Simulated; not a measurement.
# GeCO (triplet): PBE, BLYP, r2SCAN, B97M-V, PBE0, B3LYP, wB97M-V over vertical spin and charge gaps, def2-QZVPP

Aim: run GeCO (triplet) with these functionals over vertical spin and charge gaps, and hold them against the top wave-function level at the same points.

Method: def2-QZVPP, all electrons in the functionals; program: unnamed code, Gaussian basis.

Plan: PBE, BLYP, r2SCAN, B97M-V, PBE0, B3LYP, wB97M-V, at charge 0, triplet; charge 0, singlet; charge 0, quintet; charge 1, doublet; charge 1, quartet (not every functional at every point).

10 further runs of the same task are left out: 1 that didn't finish, 9 set aside as unsound or not needed.

**1. The geometry**

The geometry is a PBE0/def2-TZVP stationary point (not a proven minimum). No spin-orbit coupling is included. The filled d shell of Ge may be among the frozen orbitals whatever the setting's name suggests; the logs give the count.

3 atoms, charge 0, spin multiplicity 3.

Atoms are counted from 1 here; the program's logs count them from 0.

Bond lengths: C1–Ge2 1.910 Å, Ge2–O3 1.619 Å. Angles: C1–Ge2–O3 180.0°.

Coordinates:

```
C     0.0000    0.0000    1.8130
Ge    0.0000    0.0000   -0.0972
O     0.0000    0.0000   -1.7158
```

No dispersion term is added; B97M-V, wB97M-V hold VV10 nonlocal correlation. B3LYP takes the VWN-RPA correlation.

The geometry shown and the zero of energy belong to the point charge 0, triplet. The yardstick, RCCSD(T), and other wave-function levels (R restricted, U unrestricted, valence and pair active spaces) come from earlier runs.

**2. PBE, charge 0, triplet**

in.yaml

```yaml
crystal:
  periodic: [false, false, false]
  atoms:
    - {symbol: C, position_ang: [0.000000, 0.000000, 1.813037]}
    - {symbol: Ge, position_ang: [0.000000, 0.000000, -0.097202]}
    - {symbol: O, position_ang: [0.000000, 0.000000, -1.715835]}
basis:
  gaussian: {orbitals: "def2-QZVPP.json"}
magnetization: {spin_polarized: true, initial_magnetization: 2}
hamiltonian: {xc: {name: PBE}}
output: {orbitals: {seedname: orbitals}}
```

Started as:

```
dft run in.yaml --threads 1 --pin off --events-out ev --progress --plain --max-ram 2393MiB
```

The program printed, cut to the lines that bear on the results:

```text
Functional definition: PBE
  name "PBE"
  cite "Perdew, Burke & Ernzerhof, Phys. Rev. Lett. 77, 3865 (1996) doi:10.1103/PhysRevLett.77.3865"
  parent pbe
[...]
846 factors; their error is unknown
[...]
mean field -59587.50071448 eV, -2189.8002613986 hartree, gradient 3.2e-5 eV, S^2 2.006490; 0 other end points of the search recorded, 0 dependent functions left out
reference -59587.50074956 eV, -2189.8002626878 hartree; 24, 22 occupied and 179, 181 virtual orbitals, 846 factors
Total energy: -59587.50074956 eV, -2189.8002626878 hartree
```

Run time: 4.3 s. Hardware: 1 thread of Arm Neoverse V2, shared host.

From the report: ⟨S²⟩ of the determinant 2.006 (pure triplet: 2.00).

**3. PBE, charge 0, singlet**

Edit in.yaml of step 2 so:

```diff
@@ -8,3 +8,3 @@
   gaussian: {orbitals: "def2-QZVPP.json"}
-magnetization: {spin_polarized: true, initial_magnetization: 2}
+magnetization: {spin_polarized: true, initial_magnetization: 0}
 hamiltonian: {xc: {name: PBE}}
```

Same command.

The program printed, cut to the lines that bear on the results:

```text
Functional definition: PBE
  name "PBE"
  cite "Perdew, Burke & Ernzerhof, Phys. Rev. Lett. 77, 3865 (1996) doi:10.1103/PhysRevLett.77.3865"
  parent pbe
[...]
846 factors; their error is unknown
[...]
mean field -59587.22429920 eV, -2189.7901033243 hartree, gradient 3.5e-5 eV, S^2 1.005338; 9 other end points of the search recorded, 0 dependent functions left out
reference -59587.22433362 eV, -2189.7901045894 hartree; 23, 23 occupied and 180, 180 virtual orbitals, 846 factors
Total energy: -59587.22433362 eV, -2189.7901045894 hartree
```

Run time: 38 s. Hardware: 1 thread of Arm Neoverse V2, shared host; peak memory 0.48 GiB.

From the report: ⟨S²⟩ of the determinant 1.005 (pure singlet: 0.00). The determinant is far from a pure spin state, so its energy mixes those of several spin states (harmless only where they are near-degenerate, as at dissociation).

From charge 0, triplet: +0.276 eV.

**4. PBE, charge 0, quintet**

Edit in.yaml of step 3 so:

```diff
@@ -8,3 +8,3 @@
   gaussian: {orbitals: "def2-QZVPP.json"}
-magnetization: {spin_polarized: true, initial_magnetization: 0}
+magnetization: {spin_polarized: true, initial_magnetization: 4}
 hamiltonian: {xc: {name: PBE}}
```

Same command.

The program printed, cut to the lines that bear on the results:

```text
Functional definition: PBE
  name "PBE"
  cite "Perdew, Burke & Ernzerhof, Phys. Rev. Lett. 77, 3865 (1996) doi:10.1103/PhysRevLett.77.3865"
  parent pbe
[...]
846 factors; their error is unknown
[...]
mean field -59584.05151477 eV, -2189.6735056473 hartree, gradient 3.9e-5 eV, S^2 6.004046; 12 other end points of the search recorded, 0 dependent functions left out
reference -59584.05155036 eV, -2189.6735069551 hartree; 25, 21 occupied and 178, 182 virtual orbitals, 846 factors
Total energy: -59584.05155036 eV, -2189.6735069551 hartree
```

It took 30 s on 1 thread of Arm Neoverse V2, shared host; peak memory 0.44 GiB.

From the report: ⟨S²⟩ of the determinant 6.004 (pure quintet: 6.00).

From charge 0, triplet: +3.449 eV.

**5. PBE, charge 1, quartet**

Edit in.yaml of step 4 so:

```diff
@@ -8,3 +8,4 @@
   gaussian: {orbitals: "def2-QZVPP.json"}
-magnetization: {spin_polarized: true, initial_magnetization: 4}
+total_charge: 1
+magnetization: {spin_polarized: true, initial_magnetization: 3}
 hamiltonian: {xc: {name: PBE}}
```

Same command.

The program printed, cut to the lines that bear on the results:

```text
Functional definition: PBE
  name "PBE"
  cite "Perdew, Burke & Ernzerhof, Phys. Rev. Lett. 77, 3865 (1996) doi:10.1103/PhysRevLett.77.3865"
  parent pbe
[...]
846 factors; their error is unknown
[...]
mean field -59576.78809747 eV, -2189.4065799846 hartree, gradient 1.2e-5 eV, S^2 3.758835; 3 other end points of the search recorded, 0 dependent functions left out
reference -59576.78813759 eV, -2189.4065814592 hartree; 24, 21 occupied and 179, 182 virtual orbitals, 846 factors
Total energy: -59576.78813759 eV, -2189.4065814592 hartree
```

Run time: 11 s. Hardware: 1 thread of Arm Neoverse V2, shared host; peak memory 0.38 GiB.

From the report: ⟨S²⟩ of the determinant 3.759 (pure quartet: 3.75).

From charge 0, triplet: +10.713 eV.

**6. BLYP, charge 0, triplet**

Edit in.yaml of step 5 so:

```diff
@@ -8,5 +8,3 @@
   gaussian: {orbitals: "def2-QZVPP.json"}
-total_charge: 1
-magnetization: {spin_polarized: true, initial_magnetization: 3}
-hamiltonian: {xc: {name: PBE}}
-output: {orbitals: {seedname: orbitals}}
+magnetization: {spin_polarized: true, initial_magnetization: 2}
+hamiltonian: {xc: {name: BLYP}}
```

Same command.

The program printed, cut to the lines that bear on the results:

```text
Functional definition: BLYP
  name "BLYP"
  cite "Becke, Phys. Rev. A 38, 3098 (1988) doi:10.1103/PhysRevA.38.3098"
  cite "Lee, Yang & Parr, Phys. Rev. B 37, 785 (1988) doi:10.1103/PhysRevB.37.785"
[...]
846 factors; their error is unknown
[...]
mean field -59600.81984245 eV, -2190.2897303235 hartree, gradient 3.4e-5 eV, S^2 2.006815; 0 other end points of the search recorded, 0 dependent functions left out
reference -59600.82011005 eV, -2190.2897401574 hartree; 24, 22 occupied and 179, 181 virtual orbitals, 846 factors
Total energy: -59600.82011005 eV, -2190.2897401574 hartree
```

It took 4.2 s on 1 thread of Arm Neoverse V2, shared host.

From the report: ⟨S²⟩ of the determinant 2.007 (pure triplet: 2.00).

**7. BLYP, charge 0, singlet**

Edit in.yaml of step 6 so:

```diff
@@ -8,3 +8,3 @@
   gaussian: {orbitals: "def2-QZVPP.json"}
-magnetization: {spin_polarized: true, initial_magnetization: 2}
+magnetization: {spin_polarized: true, initial_magnetization: 0}
 hamiltonian: {xc: {name: BLYP}}
```

The command is unchanged.

The program printed, cut to the lines that bear on the results:

```text
Functional definition: BLYP
  name "BLYP"
  cite "Becke, Phys. Rev. A 38, 3098 (1988) doi:10.1103/PhysRevA.38.3098"
  cite "Lee, Yang & Parr, Phys. Rev. B 37, 785 (1988) doi:10.1103/PhysRevB.37.785"
[...]
846 factors; their error is unknown
[...]
mean field -59600.58683989 eV, -2190.2811676374 hartree, gradient 1.0e-5 eV, S^2 1.004738; 9 other end points of the search recorded, 0 dependent functions left out
reference -59600.58710711 eV, -2190.2811774573 hartree; 23, 23 occupied and 180, 180 virtual orbitals, 846 factors
Total energy: -59600.58710711 eV, -2190.2811774573 hartree
```

It took 31 s on 1 thread of Arm Neoverse V2, shared host; peak memory 0.45 GiB.

From the report: ⟨S²⟩ of the determinant 1.005 (pure singlet: 0.00). The determinant is far from a pure spin state, so its energy mixes those of several spin states (harmless only where they are near-degenerate, as at dissociation).

From charge 0, triplet: +0.233 eV.

**8. BLYP, charge 0, quintet**

Edit in.yaml of step 7 so:

```diff
@@ -8,3 +8,3 @@
   gaussian: {orbitals: "def2-QZVPP.json"}
-magnetization: {spin_polarized: true, initial_magnetization: 0}
+magnetization: {spin_polarized: true, initial_magnetization: 4}
 hamiltonian: {xc: {name: BLYP}}
```

The command is unchanged.

The program printed, cut to the lines that bear on the results:

```text
Functional definition: BLYP
  name "BLYP"
  cite "Becke, Phys. Rev. A 38, 3098 (1988) doi:10.1103/PhysRevA.38.3098"
  cite "Lee, Yang & Parr, Phys. Rev. B 37, 785 (1988) doi:10.1103/PhysRevB.37.785"
[...]
846 factors; their error is unknown
[...]
mean field -59597.27349154 eV, -2190.1594043311 hartree, gradient 1.8e-5 eV, S^2 6.005896; 14 other end points of the search recorded, 0 dependent functions left out
reference -59597.27376467 eV, -2190.1594143684 hartree; 25, 21 occupied and 178, 182 virtual orbitals, 846 factors
Total energy: -59597.27376467 eV, -2190.1594143684 hartree
```

It took 31 s on 1 thread of Arm Neoverse V2, shared host; peak memory 0.44 GiB.

From the report: ⟨S²⟩ of the determinant 6.006 (pure quintet: 6.00).

From charge 0, triplet: +3.546 eV.

**9. BLYP, charge 1, quartet**

Edit in.yaml of step 8 so:

```diff
@@ -8,3 +8,4 @@
   gaussian: {orbitals: "def2-QZVPP.json"}
-magnetization: {spin_polarized: true, initial_magnetization: 4}
+total_charge: 1
+magnetization: {spin_polarized: true, initial_magnetization: 3}
 hamiltonian: {xc: {name: BLYP}}
```

Same command.

The program printed, cut to the lines that bear on the results:

```text
Functional definition: BLYP
  name "BLYP"
  cite "Becke, Phys. Rev. A 38, 3098 (1988) doi:10.1103/PhysRevA.38.3098"
  cite "Lee, Yang & Parr, Phys. Rev. B 37, 785 (1988) doi:10.1103/PhysRevB.37.785"
[...]
846 factors; their error is unknown
[...]
mean field -59590.09129968 eV, -2189.8954636487 hartree, gradient 1.5e-5 eV, S^2 3.760577; 4 other end points of the search recorded, 0 dependent functions left out
reference -59590.09158151 eV, -2189.8954740059 hartree; 24, 21 occupied and 179, 182 virtual orbitals, 846 factors
Total energy: -59590.09158151 eV, -2189.8954740059 hartree
```

It took 12 s on 1 thread of Arm Neoverse V2, shared host; peak memory 0.38 GiB.

From the report: ⟨S²⟩ of the determinant 3.761 (pure quartet: 3.75).

From charge 0, triplet: +10.729 eV.

**10. r2SCAN, charge 0, triplet**

Edit in.yaml of step 9 so:

```diff
@@ -8,4 +8,3 @@
   gaussian: {orbitals: "def2-QZVPP.json"}
-total_charge: 1
-magnetization: {spin_polarized: true, initial_magnetization: 3}
-hamiltonian: {xc: {name: BLYP}}
+magnetization: {spin_polarized: true, initial_magnetization: 2}
+hamiltonian: {xc: {name: r2SCAN}}
```

Same command.

The program printed, cut to the lines that bear on the results:

```text
Functional definition: r2SCAN
  name "r2SCAN"
  cite "Furness, Kaplan, Ning, Perdew & Sun, J. Phys. Chem. Lett. 11, 8208 (2020) doi:10.1021/acs.jpclett.0c02405"
  cite "Furness, Kaplan, Ning, Perdew & Sun, J. Phys. Chem. Lett. 11, 9248 (2020) doi:10.1021/acs.jpclett.0c03077"
  parent r2scan
[...]
846 factors; their error is unknown
[...]
mean field -59597.31200269 eV, -2190.1608195899 hartree, gradient 4.1e-5 eV, S^2 2.013627; 0 other end points of the search recorded, 0 dependent functions left out
reference -59597.31201708 eV, -2190.1608201185 hartree; 24, 22 occupied and 179, 181 virtual orbitals, 846 factors
Total energy: -59597.31201708 eV, -2190.1608201185 hartree
```

Run time: 11 s. Hardware: 1 thread of Arm Neoverse V2, shared host; peak memory 0.28 GiB.

From the report: ⟨S²⟩ of the determinant 2.014 (pure triplet: 2.00).

**11. r2SCAN, charge 0, singlet**

Edit in.yaml of step 10 so:

```diff
@@ -8,3 +8,3 @@
   gaussian: {orbitals: "def2-QZVPP.json"}
-magnetization: {spin_polarized: true, initial_magnetization: 2}
+magnetization: {spin_polarized: true, initial_magnetization: 0}
 hamiltonian: {xc: {name: r2SCAN}}
```

Launched as before.

The program printed, cut to the lines that bear on the results:

```text
Functional definition: r2SCAN
  name "r2SCAN"
  cite "Furness, Kaplan, Ning, Perdew & Sun, J. Phys. Chem. Lett. 11, 8208 (2020) doi:10.1021/acs.jpclett.0c02405"
  cite "Furness, Kaplan, Ning, Perdew & Sun, J. Phys. Chem. Lett. 11, 9248 (2020) doi:10.1021/acs.jpclett.0c03077"
  parent r2scan
[...]
846 factors; their error is unknown
[...]
mean field -59597.08082894 eV, -2190.1523241113 hartree, gradient 4.4e-5 eV, S^2 1.011473; 4 other end points of the search recorded, 0 dependent functions left out
reference -59597.08084319 eV, -2190.1523246349 hartree; 23, 23 occupied and 180, 180 virtual orbitals, 846 factors
Total energy: -59597.08084319 eV, -2190.1523246349 hartree
```

Run time: 41 s. Hardware: 1 thread of Arm Neoverse V2, shared host; peak memory 0.44 GiB.

From the report: ⟨S²⟩ of the determinant 1.011 (pure singlet: 0.00). The determinant is far from a pure spin state, so its energy mixes those of several spin states (harmless only where they are near-degenerate, as at dissociation).

From charge 0, triplet: +0.231 eV.

**12. r2SCAN, charge 0, quintet**

Edit in.yaml of step 11 so:

```diff
@@ -8,3 +8,3 @@
   gaussian: {orbitals: "def2-QZVPP.json"}
-magnetization: {spin_polarized: true, initial_magnetization: 0}
+magnetization: {spin_polarized: true, initial_magnetization: 4}
 hamiltonian: {xc: {name: r2SCAN}}
```

The command is unchanged.

The program printed, cut to the lines that bear on the results:

```text
Functional definition: r2SCAN
  name "r2SCAN"
  cite "Furness, Kaplan, Ning, Perdew & Sun, J. Phys. Chem. Lett. 11, 8208 (2020) doi:10.1021/acs.jpclett.0c02405"
  cite "Furness, Kaplan, Ning, Perdew & Sun, J. Phys. Chem. Lett. 11, 9248 (2020) doi:10.1021/acs.jpclett.0c03077"
  parent r2scan
[...]
846 factors; their error is unknown
[...]
mean field -59594.09961802 eV, -2190.0427666307 hartree, gradient 4.6e-5 eV, S^2 6.009054; 5 other end points of the search recorded, 0 dependent functions left out
reference -59594.09963162 eV, -2190.0427671304 hartree; 25, 21 occupied and 178, 182 virtual orbitals, 846 factors
Total energy: -59594.09963162 eV, -2190.0427671304 hartree
```

It took 27 s on 1 thread of Arm Neoverse V2, shared host; peak memory 0.44 GiB.

From the report: ⟨S²⟩ of the determinant 6.009 (pure quintet: 6.00).

From charge 0, triplet: +3.212 eV.

**13. r2SCAN, charge 1, quartet**

Edit in.yaml of step 12 so:

```diff
@@ -8,3 +8,4 @@
   gaussian: {orbitals: "def2-QZVPP.json"}
-magnetization: {spin_polarized: true, initial_magnetization: 4}
+total_charge: 1
+magnetization: {spin_polarized: true, initial_magnetization: 3}
 hamiltonian: {xc: {name: r2SCAN}}
```

Launched as before.

The program printed, cut to the lines that bear on the results:

```text
Functional definition: r2SCAN
  name "r2SCAN"
  cite "Furness, Kaplan, Ning, Perdew & Sun, J. Phys. Chem. Lett. 11, 8208 (2020) doi:10.1021/acs.jpclett.0c02405"
  cite "Furness, Kaplan, Ning, Perdew & Sun, J. Phys. Chem. Lett. 11, 9248 (2020) doi:10.1021/acs.jpclett.0c03077"
  parent r2scan
[...]
846 factors; their error is unknown
[...]
mean field -59586.79442483 eV, -2189.7743057327 hartree, gradient 2.0e-5 eV, S^2 3.769215; 0 other end points of the search recorded, 0 dependent functions left out
reference -59586.79443917 eV, -2189.7743062595 hartree; 24, 21 occupied and 179, 182 virtual orbitals, 846 factors
Total energy: -59586.79443917 eV, -2189.7743062595 hartree
```

It took 12 s on 1 thread of Arm Neoverse V2, shared host; peak memory 0.27 GiB.

From the report: ⟨S²⟩ of the determinant 3.769 (pure quartet: 3.75).

From charge 0, triplet: +10.518 eV.

**14. B97M-V, charge 0, triplet**

Edit in.yaml of step 13 so:

```diff
@@ -8,4 +8,3 @@
   gaussian: {orbitals: "def2-QZVPP.json"}
-total_charge: 1
-magnetization: {spin_polarized: true, initial_magnetization: 3}
-hamiltonian: {xc: {name: r2SCAN}}
+magnetization: {spin_polarized: true, initial_magnetization: 2}
+hamiltonian: {xc: {name: B97M-V}}
```

Same command.

The program printed, cut to the lines that bear on the results:

```text
Functional definition: B97M-V
  name "B97M-V"
  cite "Mardirossian & Head-Gordon, J. Chem. Phys. 142, 074111 (2015) doi:10.1063/1.4907719"
  cite "Becke, J. Chem. Phys. 107, 8554 (1997) doi:10.1063/1.475007"
  cite "Vydrov & Van Voorhis, J. Chem. Phys. 133, 244103 (2010) doi:10.1063/1.3521275"
  # Of w^i u^j: cxij and so on, Table III.
[...]
  gx(w, u) = cx00 + cx01*u + cx02*u^2 + (cx10 + cx11*u)*w
[...]
  gos(w, u) = cos00 + cos01*u + cos03*u^3 + cos10*w + cos32*w^3*u^2
[...]
      + integral(e_c_pw_mod_opposite_spin*gos(b97_w_opposite, b97_u_opposite)) + vv10(b, c)
846 factors; their error is unknown
[...]
mean field -59587.83025126 eV, -2189.8123716518 hartree, gradient 5.3e-5 eV, S^2 2.011446; 0 other end points of the search recorded, 0 dependent functions left out
reference -59587.83030284 eV, -2189.8123735475 hartree; 24, 22 occupied and 179, 181 virtual orbitals, 846 factors
Total energy: -59587.83030284 eV, -2189.8123735475 hartree
```

It took 16 s on 1 thread of Arm Neoverse V2, shared host; peak memory 0.33 GiB.

From the report: ⟨S²⟩ of the determinant 2.011 (pure triplet: 2.00).

**15. B97M-V, charge 0, singlet**

Edit in.yaml of step 14 so:

```diff
@@ -8,3 +8,3 @@
   gaussian: {orbitals: "def2-QZVPP.json"}
-magnetization: {spin_polarized: true, initial_magnetization: 2}
+magnetization: {spin_polarized: true, initial_magnetization: 0}
 hamiltonian: {xc: {name: B97M-V}}
```

Launched as before.

The program printed, cut to the lines that bear on the results:

```text
Functional definition: B97M-V
  name "B97M-V"
  cite "Mardirossian & Head-Gordon, J. Chem. Phys. 142, 074111 (2015) doi:10.1063/1.4907719"
  cite "Becke, J. Chem. Phys. 107, 8554 (1997) doi:10.1063/1.475007"
  cite "Vydrov & Van Voorhis, J. Chem. Phys. 133, 244103 (2010) doi:10.1063/1.3521275"
  # Of w^i u^j: cxij and so on, Table III.
[...]
  gx(w, u) = cx00 + cx01*u + cx02*u^2 + (cx10 + cx11*u)*w
[...]
  gos(w, u) = cos00 + cos01*u + cos03*u^3 + cos10*w + cos32*w^3*u^2
[...]
      + integral(e_c_pw_mod_opposite_spin*gos(b97_w_opposite, b97_u_opposite)) + vv10(b, c)
846 factors; their error is unknown
[...]
mean field -59587.46346962 eV, -2189.7988926751 hartree, gradient 5.8e-5 eV, S^2 1.006778; 8 other end points of the search recorded, 0 dependent functions left out
reference -59587.46352048 eV, -2189.7988945442 hartree; 23, 23 occupied and 180, 180 virtual orbitals, 846 factors
Total energy: -59587.46352048 eV, -2189.7988945442 hartree
```

Wall time 1.9 min (1 thread of Arm Neoverse V2, shared host); peak memory 0.59 GiB.

From the report: ⟨S²⟩ of the determinant 1.007 (pure singlet: 0.00). The determinant is far from a pure spin state, so its energy mixes those of several spin states (harmless only where they are near-degenerate, as at dissociation).

From charge 0, triplet: +0.367 eV.

**16. B97M-V, charge 0, quintet**

Edit in.yaml of step 15 so:

```diff
@@ -8,3 +8,3 @@
   gaussian: {orbitals: "def2-QZVPP.json"}
-magnetization: {spin_polarized: true, initial_magnetization: 0}
+magnetization: {spin_polarized: true, initial_magnetization: 4}
 hamiltonian: {xc: {name: B97M-V}}
```

Same command.

The program printed, cut to the lines that bear on the results:

```text
Functional definition: B97M-V
  name "B97M-V"
  cite "Mardirossian & Head-Gordon, J. Chem. Phys. 142, 074111 (2015) doi:10.1063/1.4907719"
  cite "Becke, J. Chem. Phys. 107, 8554 (1997) doi:10.1063/1.475007"
  cite "Vydrov & Van Voorhis, J. Chem. Phys. 133, 244103 (2010) doi:10.1063/1.3521275"
  # Of w^i u^j: cxij and so on, Table III.
[...]
  gx(w, u) = cx00 + cx01*u + cx02*u^2 + (cx10 + cx11*u)*w
[...]
  gos(w, u) = cos00 + cos01*u + cos03*u^3 + cos10*w + cos32*w^3*u^2
[...]
      + integral(e_c_pw_mod_opposite_spin*gos(b97_w_opposite, b97_u_opposite)) + vv10(b, c)
846 factors; their error is unknown
[...]
mean field -59584.47452492 eV, -2189.6890509835 hartree, gradient 3.9e-5 eV, S^2 6.011201; 8 other end points of the search recorded, 0 dependent functions left out
reference -59584.47457387 eV, -2189.6890527823 hartree; 25, 21 occupied and 178, 182 virtual orbitals, 846 factors
Total energy: -59584.47457387 eV, -2189.6890527823 hartree
```

Wall time 62 s (1 thread of Arm Neoverse V2, shared host); peak memory 0.54 GiB.

From the report: ⟨S²⟩ of the determinant 6.011 (pure quintet: 6.00).

From charge 0, triplet: +3.356 eV.

**17. B97M-V, charge 1, quartet**

Edit in.yaml of step 16 so:

```diff
@@ -8,3 +8,4 @@
   gaussian: {orbitals: "def2-QZVPP.json"}
-magnetization: {spin_polarized: true, initial_magnetization: 4}
+total_charge: 1
+magnetization: {spin_polarized: true, initial_magnetization: 3}
 hamiltonian: {xc: {name: B97M-V}}
```

Same command.

The program printed, cut to the lines that bear on the results:

```text
Functional definition: B97M-V
  name "B97M-V"
  cite "Mardirossian & Head-Gordon, J. Chem. Phys. 142, 074111 (2015) doi:10.1063/1.4907719"
  cite "Becke, J. Chem. Phys. 107, 8554 (1997) doi:10.1063/1.475007"
  cite "Vydrov & Van Voorhis, J. Chem. Phys. 133, 244103 (2010) doi:10.1063/1.3521275"
  # Of w^i u^j: cxij and so on, Table III.
[...]
  gx(w, u) = cx00 + cx01*u + cx02*u^2 + (cx10 + cx11*u)*w
[...]
  gos(w, u) = cos00 + cos01*u + cos03*u^3 + cos10*w + cos32*w^3*u^2
[...]
      + integral(e_c_pw_mod_opposite_spin*gos(b97_w_opposite, b97_u_opposite)) + vv10(b, c)
846 factors; their error is unknown
[...]
mean field -59577.24822221 eV, -2189.4234892570 hartree, gradient 1.6e-5 eV, S^2 3.763839; 3 other end points of the search recorded, 0 dependent functions left out
reference -59577.24827992 eV, -2189.4234913779 hartree; 24, 21 occupied and 179, 182 virtual orbitals, 846 factors
Total energy: -59577.24827992 eV, -2189.4234913779 hartree
```

Run time: 39 s. Hardware: 1 thread of Arm Neoverse V2, shared host; peak memory 0.5 GiB.

From the report: ⟨S²⟩ of the determinant 3.764 (pure quartet: 3.75).

From charge 0, triplet: +10.582 eV.

(Continued in part 2 of 2.)
